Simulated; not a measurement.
**CH₆BGa: single points with varied inputs**

How do the results and run time of CH₆BGa respond when the settings are drawn wide?

Computed with an electronic-structure code, Gaussian basis. Level: the settings change from run to run.

### 1 The geometry

An earlier PBE0-D4 in a triple-zeta def2 set relaxation fixed the geometry.

SMILES `B[CH2][GaH2]`, 9 atoms, charge 0, spin multiplicity 1.

Atoms are counted from 1 here; the program's logs count them from 0.

Bond lengths: B1–C2 1.513 Å, B1–H4 1.200 Å, B1–H5 1.200 Å, C2–Ga3 2.011 Å, C2–H6 1.095 Å, C2–H7 1.090 Å, Ga3–H8 1.567 Å, Ga3–H9 1.567 Å. Angles: C2–B1–H4 120.6°, C2–B1–H5 120.8°, H4–B1–H5 118.3°, B1–C2–Ga3 101.7°, B1–C2–H6 116.1°, B1–C2–H7 117.9°, Ga3–C2–H6 100.6°, Ga3–C2–H7 104.3°, H6–C2–H7 113.0°, C2–Ga3–H8 119.2°, C2–Ga3–H9 118.2°, H8–Ga3–H9 122.4°.

Coordinates:

```xyz
9
charge 0, multiplicity 1
B    -0.6632    0.6886   -0.9935
C     0.6723    0.2886   -0.4063
Ga    0.1070   -0.8169    1.1756
H    -1.2504   -0.0489   -1.7359
H    -1.2030    1.7068   -0.6573
H     1.2453   -0.4515   -0.9744
H     1.2966    1.0730    0.0228
H    -0.3953   -2.2828    0.9442
H     0.2791   -0.2032    2.6076
```

### 2 rPW86-PBE/ANO-RCC-VTZP

Options: D3(BJ) dispersion, relativity set to scalar, the search for lower states set to full.

in.yaml reads:

```yaml
crystal:
  periodic: [false, false, false]
  atoms:
    - {symbol: B, position_ang: [-0.663210, 0.688627, -0.993499]}
    - {symbol: C, position_ang: [0.672341, 0.288556, -0.406274]}
    - {symbol: Ga, position_ang: [0.107034, -0.816929, 1.175625]}
    - {symbol: H, position_ang: [-1.250440, -0.048923, -1.735949]}
    - {symbol: H, position_ang: [-1.202973, 1.706788, -0.657291]}
    - {symbol: H, position_ang: [1.245320, -0.451493, -0.974354]}
    - {symbol: H, position_ang: [1.296590, 1.072989, 0.022795]}
    - {symbol: H, position_ang: [-0.395296, -2.282776, 0.944199]}
    - {symbol: H, position_ang: [0.279133, -0.203239, 2.607649]}
basis:
  gaussian: {orbitals: ANO-RCC-VTZP}
hamiltonian: {xc: {name: rPW86-PBE}, dispersion: d3bj, pseudopotentials: {relativity: scalar}}
scf: {lower_state_search: full}
output: {forces: true}
```

Run with:

```console
$ dft run in.yaml --threads 2 --pin off --events-out ev --progress --plain --max-ram 4352MiB
```

The program printed:

```text
Functional definition: rPW86-PBE
  name "rPW86-PBE"
  cite "Murray, Lee & Langreth, J. Chem. Theory Comput. 5, 2754 (2009) doi:10.1021/ct900365q"
  cite "Perdew, Burke & Ernzerhof, Phys. Rev. Lett. 77, 3865 (1996) doi:10.1103/PhysRevLett.77.3865"
  parent pbe
  exchange = rpw86_x
  correlation = pbe_c
1281 factors; their error is unknown
mean field evaluation 1: about -54724.8527 eV, gradient 7.5e1 eV
mean field evaluation 2: about -54665.2222 eV, gradient 1.5e2 eV
mean field evaluation 4: about -54735.8930 eV, gradient 1.5e1 eV
mean field evaluation 8: about -54736.4623 eV, gradient 8.7e-2 eV
mean field evaluation 16: about -54736.4450 eV, gradient 2.3e-5 eV
mean field -54736.44501169 eV, -2011.5272524845 hartree, gradient 2.3e-5 eV, S^2 0.000000; 0 other end points of the search recorded, 0 dependent functions left out
the calculation of the forces begins
reference -54736.44516733 eV, -2011.5272582044 hartree; 24, 24 occupied and 163, 163 virtual orbitals, 1281 factors
Total energy: -54736.58832342 eV, -2011.5325190934 hartree
Relativity: scalar
Atom 0 at    -0.663210     0.688627    -0.993499 Å, force    -0.181904     0.058868    -0.089071 eV/Å
Atom 1 at     0.672341     0.288556    -0.406274 Å, force     0.108823     0.105482    -0.131494 eV/Å
Atom 2 at     0.107034    -0.816929     1.175625 Å, force    -0.063885    -0.208262     0.280105 eV/Å
Atom 3 at    -1.250440    -0.048923    -1.735949 Å, force     0.015839     0.026576     0.017262 eV/Å
Atom 4 at    -1.202973     1.706788    -0.657291 Å, force     0.016227    -0.028755    -0.014536 eV/Å
Atom 5 at     1.245320    -0.451493    -0.974354 Å, force     0.045227    -0.046135    -0.025732 eV/Å
Atom 6 at     1.296590     1.072989     0.022795 Å, force     0.046326     0.038048     0.028997 eV/Å
Atom 7 at    -0.395296    -2.282776     0.944199 Å, force     0.020475     0.072219     0.004201 eV/Å
Atom 8 at     0.279133    -0.203239     2.607649 Å, force    -0.007129    -0.018040    -0.069733 eV/Å
Dipole moment:     0.229991    -0.095116     0.130264 e Å
```

It took 13 s on 2 threads of Arm Neoverse V2, shared host; peak memory 0.33 GiB.

Largest force 0.355 eV/Å, dipole 1.35 D.

### 3 wB97X-V/def2-mTZVPP

Options: charge +1, multiplicity 2.

in.yaml, as its differences from that of step 2:

```diff
@@ -13,5 +13,6 @@
 basis:
-  gaussian: {orbitals: ANO-RCC-VTZP}
-hamiltonian: {xc: {name: rPW86-PBE}, dispersion: d3bj, pseudopotentials: {relativity: scalar}}
-scf: {lower_state_search: full}
+  gaussian: {orbitals: def2-mTZVPP}
+total_charge: 1
+magnetization: {spin_polarized: true, initial_magnetization: 1}
+hamiltonian: {xc: {name: wB97X-V}}
 output: {forces: true}
```

Same command.

The program printed:

```text
Functional definition: wB97X-V
  name "wB97X-V"
  cite "Mardirossian & Head-Gordon, Phys. Chem. Chem. Phys. 16, 9904 (2014) doi:10.1039/C3CP54374A"
  cite "Becke, J. Chem. Phys. 107, 8554 (1997) doi:10.1063/1.475007"
  cite "Vydrov & Van Voorhis, J. Chem. Phys. 133, 244103 (2010) doi:10.1063/1.3521275"
  parameter omega = 0.3/bohr
  parameter cx = 0.167
  parameter cx1 = 0.603
  parameter cx2 = 1.194
  parameter css0 = 0.556
  parameter css1 = -0.257
  parameter cos0 = 1.219
  parameter cos1 = -1.850
  parameter b = 6.0
  parameter c = 0.01
  exchange = spin_sum(e_x_unif_sr(omega)*poly(b97_u_x, 1 - cx, cx1, cx2)) + cx*exact_x_sr(omega) + exact_x_lr(omega)
  correlation = spin_sum(e_c_pw_same_spin*poly(b97_u_same, css0, css1))
      + integral(e_c_pw_opposite_spin*poly(b97_u_opposite, cos0, cos1)) + vv10(b, c)
975 factors; integrals over basis functions are off by at most 1.4e-3 eV
234 factors; integrals over basis functions are off by at most 6.7e-6 eV
mean field evaluation 1: about -54162.3954 eV, gradient 4.5e1 eV
mean field evaluation 2: about -54155.0138 eV, gradient 5.5e1 eV
mean field evaluation 4: about -54172.1194 eV, gradient 2.6e0 eV
mean field evaluation 8: about -54172.3250 eV, gradient 9.1e-1 eV
mean field evaluation 16: about -54173.1148 eV, gradient 1.7e-1 eV
mean field evaluation 32: about -54173.0917 eV, gradient 1.7e0 eV
mean field -54173.11656656 eV, -1990.8253139640 hartree, gradient 4.4e-5 eV, S^2 0.757380; 4 other end points of the search recorded, 0 dependent functions left out
the calculation of the forces begins
reference -54173.11656443 eV, -1990.8253138856 hartree; 24, 23 occupied and 80, 81 virtual orbitals, 975 factors
Total energy: -54173.11656443 eV, -1990.8253138856 hartree
Atom 0 at    -0.663210     0.688627    -0.993499 Å, force    -3.348009     0.527071    -0.726496 eV/Å
Atom 1 at     0.672341     0.288556    -0.406274 Å, force     2.708366     0.681567    -0.844442 eV/Å
Atom 2 at     0.107034    -0.816929     1.175625 Å, force    -0.838350    -1.843327     2.279272 eV/Å
Atom 3 at    -1.250440    -0.048923    -1.735949 Å, force     0.381400     0.070817     0.044214 eV/Å
Atom 4 at    -1.202973     1.706788    -0.657291 Å, force     0.402727    -0.071845    -0.066633 eV/Å
Atom 5 at     1.245320    -0.451493    -0.974354 Å, force     0.184038    -0.267338     0.171312 eV/Å
Atom 6 at     1.296590     1.072989     0.022795 Å, force     0.164668     0.003475     0.256153 eV/Å
Atom 7 at    -0.395296    -2.282776     0.944199 Å, force     0.106989     0.298661    -0.656051 eV/Å
Atom 8 at     0.279133    -0.203239     2.607649 Å, force     0.238170     0.600918    -0.457329 eV/Å
Dipole moment:     0.250986     0.180413    -0.237376 e Å
```

Run time: 12 s. Hardware: 2 threads of Arm Neoverse V2, shared host; peak memory 0.39 GiB.

Largest force 3.466 eV/Å, ⟨S²⟩ 0.757.

### 4 PBE-QIDH/def2-SVP

Set apart from the defaults: atoms shaken by 0.03 Å.

in.yaml reads:

```yaml
crystal:
  periodic: [false, false, false]
  atoms:
    - {symbol: B, position_ang: [-0.612031, 0.701214, -0.984813]}
    - {symbol: C, position_ang: [0.664621, 0.304534, -0.333709]}
    - {symbol: Ga, position_ang: [0.093312, -0.866121, 1.144438]}
    - {symbol: H, position_ang: [-1.210224, -0.090799, -1.712139]}
    - {symbol: H, position_ang: [-1.204792, 1.714418, -0.679563]}
    - {symbol: H, position_ang: [1.235547, -0.462330, -0.972174]}
    - {symbol: H, position_ang: [1.249376, 1.078488, 0.003393]}
    - {symbol: H, position_ang: [-0.377556, -2.274967, 0.903286]}
    - {symbol: H, position_ang: [0.285021, -0.232438, 2.671138]}
basis:
  gaussian: {orbitals: def2-SVP}
hamiltonian: {xc: {name: PBE-QIDH}}
output: {forces: true}
```

The command is unchanged.

The program printed:

```text
Functional definition: PBE-QIDH
  name "PBE-QIDH"
  cite "Brémond, Sancho-García, Pérez-Jiménez & Adamo, J. Chem. Phys. 141, 031101 (2014) doi:10.1063/1.4890314"
  cite "Perdew, Burke & Ernzerhof, Phys. Rev. Lett. 77, 3865 (1996) doi:10.1103/PhysRevLett.77.3865"
  parameter a = 3^(-1/3)
  parameter c = 1/3
  exchange = (1 - a)*pbe_x + a*exact_x
  correlation = (1 - c)*pbe_c + c*(mp2_os + mp2_ss)
920 factors; integrals over basis functions are off by at most 1.3e-3 eV
mean field evaluation 1: about -54153.3888 eV, gradient 3.1e1 eV
mean field evaluation 2: about -54153.3895 eV, gradient 3.1e1 eV
mean field evaluation 4: about -54155.8620 eV, gradient 2.3e0 eV
mean field evaluation 8: about -54155.8743 eV, gradient 5.4e-2 eV
mean field evaluation 16: about -54155.8743 eV, gradient 3.3e-6 eV
mean field -54155.87432356 eV, -1990.1916732209 hartree, gradient 3.3e-6 eV, S^2 0.000000; 0 other end points of the search recorded, 0 dependent functions left out
11 core orbitals not correlated: weight in the atoms' cores, before any rotation towards them, 1.000 or more for the frozen orbitals, at most 0.000 for the correlated occupied ones
reference -54155.87433597 eV, -1990.1916736767 hartree; 13, 13 occupied and 66, 66 virtual orbitals, 920 factors
second order -13.88559975 eV of doubles, -0.00000000 eV of singles
the calculation of the forces begins
Total energy: -54160.50286922 eV, -1990.3617691364 hartree
Atom 0 at    -0.612031     0.701214    -0.984813 Å, force    -1.647409    -0.215085    -0.484323 eV/Å
Atom 1 at     0.664621     0.304534    -0.333709 Å, force     0.062738    -3.111756    -1.935117 eV/Å
Atom 2 at     0.093312    -0.866121     1.144438 Å, force     0.481468     1.298742     1.567677 eV/Å
Atom 3 at    -1.210224    -0.090799    -1.712139 Å, force     0.266299     0.371462     0.194292 eV/Å
Atom 4 at    -1.204792     1.714418    -0.679563 Å, force     0.186095     0.000048    -0.133764 eV/Å
Atom 5 at     1.235547    -0.462330    -0.972174 Å, force    -0.590695     0.999855     0.874684 eV/Å
Atom 6 at     1.249376     1.078488     0.003393 Å, force     1.722148     1.989045     1.197647 eV/Å
Atom 7 at    -0.377556    -2.274967     0.903286 Å, force    -0.301603    -0.791100    -0.158470 eV/Å
Atom 8 at     0.285021    -0.232438     2.671138 Å, force    -0.179040    -0.541210    -1.122626 eV/Å
Dipole moment:     0.207404    -0.126883     0.042213 e Å
```

Run time: 3.7 s. Hardware: 2 threads of Arm Neoverse V2, shared host.

Largest force 3.665 eV/Å, dipole 1.19 D.

### 5 BLYP/6-31G

Set apart from the defaults: charge -1, multiplicity 2, atoms shaken by 0.03 Å, a point charge of 1.00 e beside it, D3(BJ) with three-body dispersion.

in.yaml reads:

```yaml
crystal:
  periodic: [false, false, false]
  atoms:
    - {symbol: B, position_ang: [-0.712549, 0.670516, -0.973190]}
    - {symbol: C, position_ang: [0.662001, 0.322743, -0.374515]}
    - {symbol: Ga, position_ang: [0.070954, -0.804367, 1.152910]}
    - {symbol: H, position_ang: [-1.241172, -0.049651, -1.710442]}
    - {symbol: H, position_ang: [-1.182337, 1.661485, -0.659166]}
    - {symbol: H, position_ang: [1.229140, -0.458709, -0.988544]}
    - {symbol: H, position_ang: [1.299826, 1.036095, 0.016294]}
    - {symbol: H, position_ang: [-0.366575, -2.269275, 0.916008]}
    - {symbol: H, position_ang: [0.241578, -0.190870, 2.597523]}
basis:
  gaussian: {orbitals: 6-31G, point_charges: [{charge: 1.00, position_ang: [4.286, -0.972, 0.722]}]}
total_charge: -1
magnetization: {spin_polarized: true, initial_magnetization: 1}
hamiltonian: {xc: {name: BLYP}, dispersion: d3bjatm}
output: {forces: true}
```

Same command.

The program printed:

```text
Functional definition: BLYP
  name "BLYP"
  cite "Becke, Phys. Rev. A 38, 3098 (1988) doi:10.1103/PhysRevA.38.3098"
  cite "Lee, Yang & Parr, Phys. Rev. B 37, 785 (1988) doi:10.1103/PhysRevB.37.785"
  parameter beta = 0.0042
  parameter a = 0.04918
  parameter b = 0.132
  parameter c = 0.2533
  parameter d = 0.349
  exchange = b88_x(beta = beta)
  correlation = lyp_c(a = a, b = b, c = c, d = d)
695 factors; integrals over basis functions are off by at most 6.0e-4 eV
mean field evaluation 1: about -54179.1262 eV, gradient 2.8e1 eV
mean field evaluation 2: about -54175.4221 eV, gradient 4.1e1 eV
mean field evaluation 4: about -54182.3183 eV, gradient 2.1e0 eV
mean field evaluation 8: about -54182.3208 eV, gradient 2.0e-2 eV
mean field evaluation 16: about -54179.8980 eV, gradient 6.5e0 eV
mean field -54182.32084153 eV, -1991.1635648302 hartree, gradient 6.8e-5 eV, S^2 0.751084; 1 other end points of the search recorded, 0 dependent functions left out
the calculation of the forces begins
reference -54182.32122018 eV, -1991.1635787451 hartree; 25, 24 occupied and 34, 35 virtual orbitals, 695 factors
Total energy: -54182.63663617 eV, -1991.1751700691 hartree
Atom 0 at    -0.712549     0.670516    -0.973190 Å, force     1.677992    -0.496900     0.750798 eV/Å
Atom 1 at     0.662001     0.322743    -0.374515 Å, force    -0.627619    -2.513864    -2.643166 eV/Å
Atom 2 at     0.070954    -0.804367     1.152910 Å, force     0.925899    -0.312930     0.718985 eV/Å
Atom 3 at    -1.241172    -0.049651    -1.710442 Å, force    -0.569272    -0.758456    -0.698118 eV/Å
Atom 4 at    -1.182337     1.661485    -0.659166 Å, force    -0.973311     1.478495     0.438467 eV/Å
Atom 5 at     1.229140    -0.458709    -0.988544 Å, force    -0.416792     0.863633     0.446802 eV/Å
Atom 6 at     1.299826     1.036095     0.016294 Å, force     1.376347     1.976704     0.834396 eV/Å
Atom 7 at    -0.366575    -2.269275     0.916008 Å, force    -0.196256    -0.369562    -0.093904 eV/Å
Atom 8 at     0.241578    -0.190870     2.597523 Å, force    -0.156885     0.124730     0.112433 eV/Å
Dipole moment:    -0.423630     0.262849    -0.222387 e Å
```

It took 1.6 s on 2 threads of Arm Neoverse V2, shared host.

Largest force 3.701 eV/Å, ⟨S²⟩ 0.751.

(Continued in part 2 of 2.)
